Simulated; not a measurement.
Geometry optimisation, DFT PBEsol, scalar-relativistic, plane waves, PAW.

Input file:

```yaml
crystal:
  lattice:
    - [0.0, 5.519619, 4.909197]
    - [4.54535, 0.0, 4.909197]
    - [4.54535, 5.519619, 0.0]
  atoms:
    - { symbol: Ti, position: [0.466621, 0.2947378, 0.2117877] }
    - { symbol: Ti, position: [0.5387772, 0.7154226, 0.2874031] }
    - { symbol: Ti, position: [0.0385069, 0.2158021, 0.284387] }
    - { symbol: Ti, position: [0.4606264, 0.2886262, 0.7107829] }
    - { symbol: O, position: [0.9844757, 0.0941472, 0.643565] }
    - { symbol: O, position: [0.7808347, 0.134121, 0.1023829] }
    - { symbol: O, position: [0.3451194, 0.238267, 0.5300287] }
    - { symbol: "N", position: [0.1218475, 0.46182, 0.2583565] }
    - { symbol: O, position: [0.1503432, 0.2592932, 0.9731361] }
    - { symbol: O, position: [0.7080042, 0.3817253, 0.4048565] }
    - { symbol: O, position: [0.5228951, 0.3982475, 0.8565104] }
    - { symbol: Ti, position: [0.9630108, 0.7884704, 0.7118899] }
    - { symbol: Ti, position: [0.0314006, 0.2122204, 0.7902933] }
    - { symbol: Ti, position: [0.5309019, 0.7061907, 0.7958343] }
    - { symbol: Ti, position: [0.9555661, 0.7910047, 0.2192501] }
    - { symbol: O, position: [0.4804945, 0.5949676, 0.1404287] }
    - { symbol: O, position: [0.2890838, 0.635917, 0.5915581] }
    - { symbol: O, position: [0.8400538, 0.737244, 0.0353911] }
    - { symbol: O, position: [0.8878056, 0.5344556, 0.7313394] }
    - { symbol: O, position: [0.6112393, 0.9660887, 0.7703339] }
    - { symbol: O, position: [0.6535888, 0.7724509, 0.4594398] }
    - { symbol: O, position: [0.2074452, 0.8672163, 0.9102683] }
    - { symbol: O, position: [0.015759, 0.9085243, 0.3624997] }
total_charge: 1
basis:
  ecutwfc: 420.0
kpoints:
  mp_grid: { grid: [2, 2, 2] }
hamiltonian:
  xc: pbesol
  pseudopotentials: { kind: paw, paw: { folder: soft_1 } }
scf:
  occupations: { method: fermi_dirac, width: 0.05 }
  lower_state_search: "off"
relax:
  f_tol: 0.03
  max_steps: 60
  adjacent_minimum: "off"
```

Command:

```bash
$ dft run input.yaml --threads 2 --pin off --max-ram 5120MiB --backend cpu --events-out ev --progress --plain --runs-dir out
```

Task: Where does it end, and by what steps?

Result: The run converged. Limits of this set-up: coarse k mesh, PAW files made for another functional, no spin, though dangling bonds at a vacancy may carry it, a small cell, in which the defect meets its images, charged cell in a uniform background, uncorrected. After 6 steps the energy has fallen by 1.935 eV; Ti2 moved furthest, 0.32 Å.

```
step  energy less start (eV)  largest force component (eV/Å)  accepted
   0                  0.0000                           2.896       yes
   1                 -1.3543                           1.963       yes
   2                 -1.7853                           0.952       yes
   3                 -1.8641                           0.715       yes
   4                 -1.9162                           0.311       yes
   5                 -1.9334                           0.091       yes
   6                 -1.9350                           0.025       yes
```

```xyz
23
Lattice="0.0000 5.5196 4.9092 4.5454 0.0000 4.9092 4.5454 5.5196 0.0000" Properties=species:S:1:pos:R:3
Ti 2.519 3.701 3.887
Ti 4.440 4.854 6.092
Ti 2.386 1.757 1.146
Ti 4.655 6.483 3.538
O 3.214 8.925 5.362
O 1.029 4.777 4.506
O 3.560 4.867 2.863
N 3.184 2.166 2.839
O 5.594 6.195 1.988
O 3.493 6.110 5.203
O 5.790 7.616 4.545
Ti 6.756 9.199 8.592
Ti 4.567 4.526 1.153
Ti 6.812 7.271 6.181
Ti 4.431 6.538 8.606
O 3.429 3.375 5.410
O 5.608 4.869 4.538
O 3.528 4.834 7.738
O 5.795 8.900 6.964
O 7.895 7.629 7.763
O 5.602 6.097 7.000
O 8.040 6.144 5.314
O 5.754 2.138 4.537
```

The run took 46 s on 2 threads of Arm Neoverse V1, on a shared host, peak memory 0.72 GiB.
